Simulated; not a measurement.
# Co3Si: convergence and cost, part 2 of 4

Aim, for Co3Si: make a base run at the listed cell, then relax the cell with several choices of functional.

DFT PBE, scalar-relativistic, plane waves, PAW for the base; runs at other levels say so in their headings and inputs. Earlier steps stand in the parts before. Steps at another level of theory say so in their titles or inputs.

### Step 4. Relaxation, functional: LDA

File input.yaml:

```yaml
crystal:
  lattice:
    - [4.976470242, 0.0, 0.0]
    - [-2.488235121, 4.3097496507, 0.0]
    - [0.0, 0.0, 3.972794]
  atoms:
    - { symbol: Co, position: [0.167472, 0.334944, 0.75], spin: 1.12 }
    - { symbol: Co, position: [0.665056, 0.832528, 0.75], spin: 1.12 }
    - { symbol: Co, position: [0.167472, 0.832528, 0.75], spin: 1.12 }
    - { symbol: Co, position: [0.832528, 0.665056, 0.25], spin: 1.12 }
    - { symbol: Co, position: [0.334944, 0.167472, 0.25], spin: 1.12 }
    - { symbol: Co, position: [0.832528, 0.167472, 0.25], spin: 1.12 }
    - { symbol: Si, position: [0.6666666667, 0.3333333333, 0.75] }
    - { symbol: Si, position: [0.3333333333, 0.6666666667, 0.25] }
basis:
  ecutwfc: 420
kpoints:
  mp_grid: { grid: [12, 12, 10] }
hamiltonian:
  xc: lda
scf:
  occupations: { method: gaussian, width: 0.1 }
output:
  forces: true
  stress: true
  eigenvalues: true
  populations: true
magnetization:
  spin_polarized: true
relax:
  adjacent_minimum: "off"
  f_tol: 0.01
  max_steps: 60
  cell: { stress_tol: 0.05 }
```

Started as:

```
> dft run input.yaml --threads 2 --pin off --max-ram 5120MiB --backend cpu --events-out ev --progress --plain --runs-dir out
```

What it wrote:

```text
Warning: RAYON_NUM_THREADS=2 ignored (pool sized by the plan → 2); use --threads N
Engine: dft, x86_64-unknown-linux-gnu
Pseudopotentials: kind: paw
Pseudopotential: Co, paw, valence charge 17, recommended cutoff 420 eV (normal), Co.paw
Pseudopotential: Si, paw, valence charge 4, recommended cutoff 420 eV (normal), Si.paw
Functional definition: SPW92
  exchange = slater_x
  correlation = pw_c
Crystal: 8 atoms, lattice volume = 85.206 Å³
Basis set: ecut = 420 eV, 1675 PW (Γ)
Bands: 71, of which v1, the nominal top of the filled ones, is band 55 counted from 1 (54 counted from 0)
Symmetry: 24 space group operations
Space group: P63/mmc (ITA 194), of the structure as read, at distance tolerance 4.4e-5 Å
Magnetic group: BNS 194.263 (UNI 1493), of the structure as read, at distance tolerance 4.4e-5 Å
k-points: 114 of 1440
Non-local potential: Co, projectors of the file, l = 0: 3, l = 1: 2, l = 2: 3, l = 3: 1
Non-local potential: Si, projectors of the file, l = 0: 2, l = 1: 2, l = 2: 2
PAW form: soft (Blöchl's): semilocal exchange-correlation on the pseudo side does not see the compensation charge
PAW frozen core: Co, regenerated for the run's functional, and the local potential with it (the file was generated under x = pbe(κ = 0.804, μ = 0.2195149727645171), c = pbe(β = 0.06672455060314922))
PAW frozen core: Si, regenerated for the run's functional, and the local potential with it (the file was generated under x = pbe(κ = 0.804, μ = 0.2195149727645171), c = pbe(β = 0.06672455060314922))
PAW one-centre angular grid: Co, 590 points (default); XC on 64 Gauss nodes
PAW one-centre angular grid: Si, 110 points (default); XC on 64 Gauss nodes
Initial density: superposition of atomic densities (chi_scale 0.1, normalization cell)
Starting moments: Σ|m| = 6.72 μB on 6 of 8 sites
Initial wavefunctions: pseudopotential atomic-orbital guess
Functional: x = slater, c = lda
SCF iter   1: F=—  HF=-31592.040147 eV  |F-HF|=—  |Δ(HF+E_count)|=         —  Δρ=7.53e-2 (↑5.24e-2 ↓7.53e-2)  dr2=7.54e0  dr2_m=1.40e-1  M=6.193 μB ∫|m|=6.597 μB  β_m=0.30  ethr=3.10e-3  ⟨swp⟩=5.4  Hψ=53723  notcnv=0  defer=82
Mixer restart at iter 1: flushing history
preconditioner: auto → Kerker (q_TF=auto, 2.847 Å⁻¹)  [metal: Δε(μ)=0.003 eV  Ē_g=7.134 eV  σ=0.100 eV  W_gap=0.02  n_scr=26 (ndim 8)  ℏωp=31.7 eV  f_vac=0.000  D(μ)=12.40/eV (n_scr^D=192)]
spin=Collinear: Kerker preconditioning applied to the charge; magnetization (m = ρ↑ − ρ↓) channel mixes plain (no charge-response kernel on spin).
SCF iter   2: F=—  HF=-31589.763858 eV  |F-HF|=—  |Δ(HF+E_count)|=    2.28e0  Δρ=2.22e-2 (↑1.37e-2 ↓2.22e-2)  dr2=5.63e-1  dr2_m=1.45e-1  M=6.282 μB ∫|m|=6.744 μB  β_m=0.32  ethr=3.10e-3  ⟨swp⟩=2.0  Hψ=25912  notcnv=0  defer=1667
SCF iter   3: F=—  HF=-31592.379478 eV  |F-HF|=—  |Δ(HF+E_count)|=    2.62e0  Δρ=1.75e-2 (↑1.75e-2 ↓1.02e-2)  dr2=6.38e-1  dr2_m=5.96e-2  M=6.191 μB ∫|m|=6.716 μB  β_m=0.63  ethr=5.12e-4  ⟨swp⟩=2.0  Hψ=17911  notcnv=0  defer=1669
SCF iter   4: F=—  HF=-31596.217644 eV  |F-HF|=—  |Δ(HF+E_count)|=    3.84e0  Δρ=1.80e-2 (↑1.51e-2 ↓1.80e-2)  dr2=9.97e-1  dr2_m=4.68e-3  M=5.876 μB ∫|m|=6.514 μB  β_m=0.82  ethr=5.12e-4  ⟨swp⟩=2.0  Hψ=25225  notcnv=0  defer=1667
SCF iter   5: F=—  HF=-31596.568169 eV  |F-HF|=—  |Δ(HF+E_count)|=   3.51e-1  Δρ=9.21e-3 (↑9.21e-3 ↓3.29e-3)  dr2=5.60e-2  dr2_m=8.55e-3  M=5.495 μB ∫|m|=6.137 μB  β_m=0.91  ethr=5.12e-4  ⟨swp⟩=2.6  Hψ=27740  notcnv=0  defer=1676
SCF iter   6: F=—  HF=-31596.585961 eV  |F-HF|=—  |Δ(HF+E_count)|=         —  Δρ=1.89e-2 (↑1.89e-2 ↓1.36e-2)  dr2=1.44e-2  dr2_m=2.04e-1  M=4.815 μB ∫|m|=5.411 μB  β_m=0.91  ethr=5.09e-5  ⟨swp⟩=2.5  Hψ=24369  notcnv=0  defer=1676
Mixer restart at iter 6: flushing history
SCF iter   7: F=—  HF=-31596.772017 eV  |F-HF|=—  |Δ(HF+E_count)|=         —  Δρ=5.63e-2 (↑5.16e-2 ↓5.63e-2)  dr2=2.26e-2  dr2_m=2.25e0  M=2.620 μB ∫|m|=3.106 μB  β_m=0.91  ethr=1.31e-5  ⟨swp⟩=2.0  Hψ=30685  notcnv=0  defer=1684
Mixer restart at iter 7: flushing history
SCF iter   8: F=—  HF=-31596.761084 eV  |F-HF|=—  |Δ(HF+E_count)|=   1.09e-2  Δρ=4.42e-2 (↑4.42e-2 ↓3.57e-2)  dr2=3.76e-2  dr2_m=1.24e0  M=1.273 μB ∫|m|=1.577 μB  β_m=0.47  ethr=1.31e-5  ⟨swp⟩=2.3  Hψ=31064  notcnv=0  defer=1684
SCF iter   9: F=—  HF=-31596.846960 eV  |F-HF|=—  |Δ(HF+E_count)|=   8.59e-2  Δρ=2.58e-2 (↑1.07e-2 ↓2.58e-2)  dr2=5.66e-1  dr2_m=4.77e-2  M=0.529 μB ∫|m|=0.632 μB  β_m=0.60  ethr=1.31e-5  ⟨swp⟩=2.6  Hψ=35806  notcnv=0  defer=1758
SCF iter  10: F=—  HF=-31596.684627 eV  |F-HF|=—  |Δ(HF+E_count)|=   1.62e-1  Δρ=1.36e-2 (↑1.36e-2 ↓1.07e-2)  dr2=9.74e-3  dr2_m=1.07e-1  M=-0.421 μB ∫|m|=0.480 μB  β_m=0.80  ethr=1.31e-5  ⟨swp⟩=2.5  Hψ=34348  notcnv=0  defer=1705
SCF iter  11: F=—  HF=-31596.680550 eV  |F-HF|=—  |Δ(HF+E_count)|=   4.08e-3  Δρ=4.78e-4 (↑4.78e-4 ↓3.43e-4)  dr2=2.81e-5  dr2_m=1.08e-4  M=0.048 μB ∫|m|=0.062 μB  β_m=0.81  ethr=8.85e-6  ⟨swp⟩=2.0  Hψ=25555  notcnv=0  defer=1701
SCF iter  12: F=—  HF=-31596.680605 eV  |F-HF|=—  |Δ(HF+E_count)|=   5.49e-5  Δρ=6.52e-4 (↑6.52e-4 ↓3.78e-4)  dr2=3.53e-5  dr2_m=2.05e-4  M=0.033 μB ∫|m|=0.041 μB  β_m=0.81  ethr=2.55e-8  ⟨swp⟩=2.0  Hψ=29200  notcnv=0  defer=1673
SCF iter  13: F=—  HF=-31596.680599 eV  |F-HF|=—  |Δ(HF+E_count)|=   6.42e-6  Δρ=1.41e-4 (↑1.41e-4 ↓5.17e-5)  dr2=5.71e-6  dr2_m=6.53e-6  M=0.009 μB ∫|m|=0.011 μB  β_m=0.85  ethr=2.55e-8  ⟨swp⟩=2.0  Hψ=24300  notcnv=0  defer=1673
SCF iter  14: F=—  HF=-31596.680598 eV  |F-HF|=—  |Δ(HF+E_count)|=   5.33e-7  Δρ=7.87e-5 (↑6.58e-5 ↓7.87e-5)  dr2=8.98e-8  dr2_m=4.04e-6  M=0.004 μB ∫|m|=0.005 μB  β_m=0.92  ethr=5.19e-9  ⟨swp⟩=2.0  Hψ=22713  notcnv=0  defer=1673
SCF iter  15: F=—  HF=-31596.680598 eV  |F-HF|=—  |Δ(HF+E_count)|=   1.71e-7  Δρ=1.14e-5 (↑7.31e-6 ↓1.14e-5)  dr2=3.11e-8  dr2_m=4.42e-8  M=0.001 μB ∫|m|=0.001 μB  β_m=0.96  ethr=8.16e-11  ⟨swp⟩=2.1  Hψ=28338  notcnv=0  defer=1673
SCF iter  16: F=—  HF=-31596.680598 eV  |F-HF|=—  |Δ(HF+E_count)|=   2.98e-9  Δρ=6.48e-6 (↑6.48e-6 ↓2.44e-6)  dr2=9.18e-9  dr2_m=1.49e-8  M=0.000 μB ∫|m|=0.000 μB  β_m=0.98  ethr=2.83e-11  ⟨swp⟩=2.4  Hψ=29279  notcnv=0  defer=1673
SCF iter  17: F=—  HF=-31596.680598 eV  |F-HF|=—  |Δ(HF+E_count)|=  8.73e-10  Δρ=1.83e-6 (↑1.17e-6 ↓1.83e-6)  dr2=2.60e-10  dr2_m=1.74e-9  M=-0.000 μB ∫|m|=0.000 μB  β_m=0.99  ethr=8.35e-12  ⟨swp⟩=1.5  Hψ=19552  notcnv=0  defer=1673
SCF iter  18: F=—  HF=-31596.680598 eV  |F-HF|=—  |Δ(HF+E_count)|=  1.16e-10  Δρ=2.13e-7 (↑2.11e-7 ↓2.13e-7)  dr2=2.88e-12  dr2_m=3.42e-11  M=-0.000 μB ∫|m|=0.000 μB  β_m=1.00  ethr=1.00e-12  ⟨swp⟩=1.5  Hψ=19367  notcnv=0  defer=1673
SCF iter  19: F=-31596.680598 eV  HF=-31596.680598 eV  |F-HF|=0.00e0  |Δ(HF+E_count)|=    0.00e0  Δρ=1.60e-8 (↑1.58e-8 ↓1.60e-8)  dr2=2.67e-13  dr2_m=3.05e-14  M=-0.000 μB ∫|m|=0.000 μB  ethr=1.00e-12  ⟨swp⟩=6.8  Hψ=52178  notcnv=0
WARN: the starting moments were not kept: the SCF closed with an absolute magnetisation of 2.6e-6 μB, where they sum to 6.72 μB in size (6 sites). That is at most 0.1 of that sum. Measured as dr2_m measures the in/out step, that magnetisation stands 2.8e-12 eV from none, at or under the dr2_threshold of 1.0e-7 eV: it is no larger than a step whose dr2_m would equal this threshold. The system may hold no moment; this SCF shows only that its start led to no more than that. To try another start: raise the starting moments (crystal.atoms[].spin, magnetization.per_species, magnetization.initial_magnetization, or on a non-collinear deck that types none of these the spinor_matrix: blocks that start its atoms; where the total moment is fixed, keep their sum and leave initial_magnetization as it is; typed ones take the place of any that the run laid by itself, positive ones on a crystal's lanthanoids without a Hubbard term where scf.initial_density.shell_occupations: [] is typed) or, if the notice of its spin-set hold's release reads "site moments contracting" or "site moments show no strong build", lengthen the hold (scf.mixing.spin_hold: { on: { confirm: 4 } }). Each may lead to a state that holds a moment. A second SCF, from the converged charge density, with the starting moments and any scf.initial_density.shell_occupations laid on it anew, would have followed, and was not run: the deck does not ask for one (magnetization.retry_lost_moments is false, the default). To let it run, set magnetization.retry_lost_moments: true and run the deck again, where that key's refused combinations let it; where memory then withholds it, that run's warning says so.
SCF 1 converged in 19 iterations: F = -31596.680598 eV  dr2 = 2.67e-13
relax step   1: F+E_penalty+E_count = -31596.68059783 eV  Δ(F+E_penalty+E_count) = +0.000e0 eV  max|allowed force component| = 2.220e-1 eV/Å  Δτ_max = 0.0000 Å  P = -19.494 GPa  Ω = 85.206 Å³  (19 SCF iters, dr2 threshold 1.00e-7 eV, accepted)
[... from here on, the SCF cycles and remarks between the steps are left out ...]
relax step   2: F+E_penalty+E_count = -31597.04019092 eV  Δ(F+E_penalty+E_count) = -3.596e-1 eV  max|allowed force component| = 1.235e-1 eV/Å  Δτ_max = 0.0053 Å  P = -9.034 GPa  Ω = 81.353 Å³  energy of the carried Pulay correction = +5.553e-3 eV  (10 SCF iters, dr2 threshold 8.00e-7 eV, accepted)
relax step   3: F+E_penalty+E_count = -31597.12157304 eV  Δ(F+E_penalty+E_count) = -8.138e-2 eV  max|allowed force component| = 3.564e-2 eV/Å  Δτ_max = 0.0059 Å  P = +1.551 GPa  Ω = 78.295 Å³  energy of the carried Pulay correction = +1.015e-2 eV  (12 SCF iters, dr2 threshold 8.00e-7 eV, accepted)
relax step   4: F+E_penalty+E_count = -31597.12294470 eV  Δ(F+E_penalty+E_count) = -1.372e-3 eV  max|allowed force component| = 2.585e-2 eV/Å  Δτ_max = 0.0022 Å  P = -0.064 GPa  Ω = 78.721 Å³  energy of the carried Pulay correction = +9.498e-3 eV  (8 SCF iters, dr2 threshold 8.00e-7 eV, accepted)
relax step   5: F+E_penalty+E_count = -31597.12303295 eV  Δ(F+E_penalty+E_count) = -8.825e-5 eV  max|allowed force component| = 4.738e-3 eV/Å  Δτ_max = 0.0011 Å  P = -0.018 GPa  Ω = 78.709 Å³  energy of the carried Pulay correction = +9.516e-3 eV  (8 SCF iters, dr2 threshold 4.18e-8 eV, accepted)
relax step   6: F+E_penalty+E_count = -31597.11742393 eV  Δ(F+E_penalty+E_count) = +5.609e-3 eV  max|allowed force component| = 4.645e-3 eV/Å  Δτ_max = 0.0000 Å  P = -0.178 GPa  Ω = 78.709 Å³  stress off target by 1.96e-1 GPa  SCF on the basis re-selected at this cell (its energy is not comparable with the rows above)  (11 SCF iters)
relax step   7: F+E_penalty+E_count = -31597.11752423 eV  Δ(F+E_penalty+E_count) = -1.003e-4 eV  max|allowed force component| = 1.307e-4 eV/Å  Δτ_max = 0.0002 Å  P = -0.002 GPa  Ω = 78.662 Å³  energy of the carried Pulay correction = +7.008e-5 eV  (8 SCF iters, dr2 threshold 9.56e-8 eV, accepted)
relax step   8: F+E_penalty+E_count = -31597.11745333 eV  Δ(F+E_penalty+E_count) = +7.091e-5 eV  max|allowed force component| = 1.347e-4 eV/Å  Δτ_max = 0.0000 Å  P = -0.003 GPa  Ω = 78.662 Å³  stress off target by 3.38e-3 GPa  SCF on the basis re-selected at this cell (its energy is not comparable with the rows above)  (7 SCF iters)
basis re-selected at this cell: Δ(F+E_penalty+E_count) = +7.091e-5 eV, ΔP = -0.002 GPa vs the last step (what re-selecting the basis moved, of the pressure what is left beyond the Pulay correction that the steps carried, after the strain that the cell walked since its last selection, with what the two solves' SCF thresholds leave and, on support functions, any second-order correction that the steps lacked; it is no measure of the basis error at this ecutwfc). This SCF's stress stands 3.38e-3 GPa from its target on what of the cell is left free (relax.cell.stress_tol is 5.00e-2 GPa) and its largest allowed force component is 1.35e-4 eV/Å (relax.f_tol is 1.00e-2 eV/Å): within both
SCF converged after 7 iterations
Magnetization: 0.0000 μB (55.0000 up, 55.0000 down)
Absolute magnetization: 0.0000 μB (∫|ρ↑−ρ↓|, with the PAW one-centre terms)
Spin contamination: 0.0000 ħ² per cell (⟨S²⟩ above its minimum at these occupations)
Per-site moments (μB) at R_I (Å): [(6.392675061160634e-7, 0.9838767117105298), (6.39267506089213e-7, 0.98387671171053), (6.392675059382703e-7, 0.9838767117105298), (6.392675058907684e-7, 0.9838767117105298), (6.392675061802755e-7, 0.9838767117105298), (6.39267506290524e-7, 0.98387671171053), (-4.21810199596864e-8, 0.9853066836111221), (-4.218102013382826e-8, 0.9853066836111223)]
Free energy (F): -31597.117453 eV
Harris-Foulkes:  -31597.117453 eV  (|F-HF|=1.46e-11)
Internal energy: -31597.070779 eV  (E = F + TS)
E sigma→0 (E₀):  -31597.094116 eV
Entropy (-TS):   -0.046674 eV (-5.834 meV/atom)
Fermi energy:    19.374924 eV
--- Per-component energies (eV) ---
  E_band       = -1270.578505
  E_kinetic    = 2846.244874
  E_local      = -18642.283394  (includes V_loc(G=0)·N_el)
  E_nonlocal   = 2812.654763
  E_hartree    = 8004.848325
  E_xc         = -1070.576684
  E_vxc        = -1342.102272  (∫ρ·V_xc dr)
  E_paw        = -9693.718698  (= ΣΔE_a)
  E_vpaw       = -2954.788922  (= ΣTr[D̂ρ^β])
  E_aug_tail   = 0.000084  (compensation charges beyond the density's cutoff)
  E_ewald      = -15856.918214
  E_core_change = 2.678165  (= ΣΔE_core)
  E_smearing   = -0.046674  (= −TS)
  E_closure    = -0.000000  (closes the sum)
  Σ components = -31597.117453   (vs F -31597.117453, Δ=0.00e0)
--- Forces (eV/Å), atoms counted from 1 ---
  atom   1  Co    -0.00000000     0.00013473    -0.00000000
  atom   2  Co    -0.00011668    -0.00006737     0.00000000
  atom   3  Co     0.00011668    -0.00006737    -0.00000000
  atom   4  Co     0.00000000    -0.00013473     0.00000000
  atom   5  Co     0.00011668     0.00006737    -0.00000000
  atom   6  Co    -0.00011668     0.00006737     0.00000000
  atom   7  Si    -0.00000000     0.00000000    -0.00000000
  atom   8  Si    -0.00000000    -0.00000000     0.00000000
  max |Σ_I F_I| component: 1.85e-17 eV/Å
--- Stress (GPa, compression-positive) ---
       -0.003379       0.000000       0.000000
        0.000000      -0.003379       0.000000
       -0.000000       0.000000      -0.003368
  P = ⅓ Tr σ = -0.0034 GPa (-0.034 kbar)
--- Band table (eV; the first three rows and the last of 228) ---
  k-point 0 ↑: bands = ["-74.8074", "-74.7488", "-74.7488", "-74.7400", "-74.7161", "-74.7161", "-38.6833", "-38.6707", "-38.5864", "-38.5648", "-38.5648", "-38.5556", "-38.5556", "-38.5357", "-38.5357", "-38.4565", "-38.3856", "-38.3856", "-38.3316", "-38.3301", "-38.3146", "-38.3146", "-38.3101", "-38.3101", "6.9676", "10.9129", "14.1777", "14.4161", "14.4161", "14.4192", "14.4192", "14.7231", "14.8396", "15.3700", "15.3700", "15.7701", "15.7701", "16.2813", "16.8812", "17.0672", "17.1110", "17.3668", "17.3668", "17.4946", "17.4946", "18.4326", "18.4326", "18.5793", "18.5793", "18.8834", "18.8834", "18.9576", "18.9576", "19.0798", "19.8042", "19.9768", "20.0070", "20.2270", "20.5819", "20.5819", "21.4283", "21.4283", "23.2392", "24.4948", "26.5521", "26.5521", "27.6742", "27.6742", "28.1387", "28.8969", "28.8969"]
[... 3 lines left out ...]
--- Relaxed structure (6 steps of the walk, 6 accepted, 2 SCFs on fresh bases) ---
  F+E_penalty+E_count = -31597.11745333 eV   max|allowed force component| = 1.347e-4 eV/Å   (the final SCF, on the basis selected at the relaxed cell)
  cell:  # Å, volume = 78.6617 Å³
    - [4.845889092834111, -5.953429939477202e-33, 4.845313616571166e-18]
    - [-2.4229445464170554, 4.196663058316268, -2.422656808285584e-18]
    - [3.868089615342729e-18, -9.527110654088478e-34, 3.8679950495556215]
  atoms:
    - { symbol: Co, position: [0.16631430486123647, 0.33262860972247293, 0.7499999999999998] }
    - { symbol: Co, position: [0.6673713902775269, 0.8336856951387633, 0.7499999999999998] }
    - { symbol: Co, position: [0.16631430486123638, 0.8336856951387633, 0.7499999999999998] }
    - { symbol: Co, position: [0.8336856951387634, 0.6673713902775268, 0.24999999999999994] }
    - { symbol: Co, position: [0.33262860972247293, 0.16631430486123647, 0.24999999999999994] }
    - { symbol: Co, position: [0.8336856951387636, 0.16631430486123647, 0.24999999999999994] }
    - { symbol: Si, position: [0.6666666666666666, 0.3333333333333333, 0.7499999999999998] }
    - { symbol: Si, position: [0.3333333333333333, 0.6666666666666666, 0.24999999999999994] }
--- Löwdin populations: 8 sites ---
  site symbol       q [e]    m [muB]
     0     Co     16.6766     0.0000
     1     Co     16.6766     0.0000
     2     Co     16.6766     0.0000
     3     Co     16.6766     0.0000
     4     Co     16.6766     0.0000
     5     Co     16.6766     0.0000
     6     Si      4.3550    -0.0000
     7     Si      4.3550    -0.0000
  spilling = 0.011184 (of n_electrons = 110.000000)
```

It took 7.4 min on 2 threads of Intel Xeon at 2.70GHz, shared host; peak memory 1.2 GiB.

Step by step:

```
step  energy from step 1 (eV/cell)  largest force component (eV/Å)  pressure (GPa)  volume (Å³)
   1                        0.0000                          0.2220          -19.49        85.21
   2                       -0.3596                          0.1235           -9.03        81.35
   3                       -0.4410                          0.0356            1.55        78.30
   4                       -0.4423                          0.0259           -0.06        78.72
   5                       -0.4424                          0.0047           -0.02        78.71
   6                       -0.4368                          0.0046           -0.18        78.71
   7                       -0.4369                          0.0001            0.00        78.66
   8                       -0.4369                          0.0001            0.00        78.66
```

Step 1 is the start. Steps 6, 8 each repeat the geometry before them on a plane-wave basis chosen anew, so the energy can jump there without any move.

|  | before | after | change |
| --- | --- | --- | --- |
| a (Å) | 4.976 | 4.846 | -2.6 % |
| b (Å) | 4.976 | 4.846 | -2.6 % |
| c (Å) | 3.973 | 3.868 | -2.6 % |
| volume (Å³/atom) | 10.65 | 9.83 | -7.7 % |
| shortest distance (Å) | 2.447 | 2.385 | -2.5 % |
| space group (0.01 Å) | P6_3/mmc | P6_3/mmc | same |

The run keeps the 24 symmetry operations of the start, so it could not have lowered the symmetry.

Result: -3949.6368 eV/atom at zero smearing, volume 9.83 Å³/atom and no gap on the mesh. The log warns that the starting moments were lost.

(Continued in part 3 of 4.)
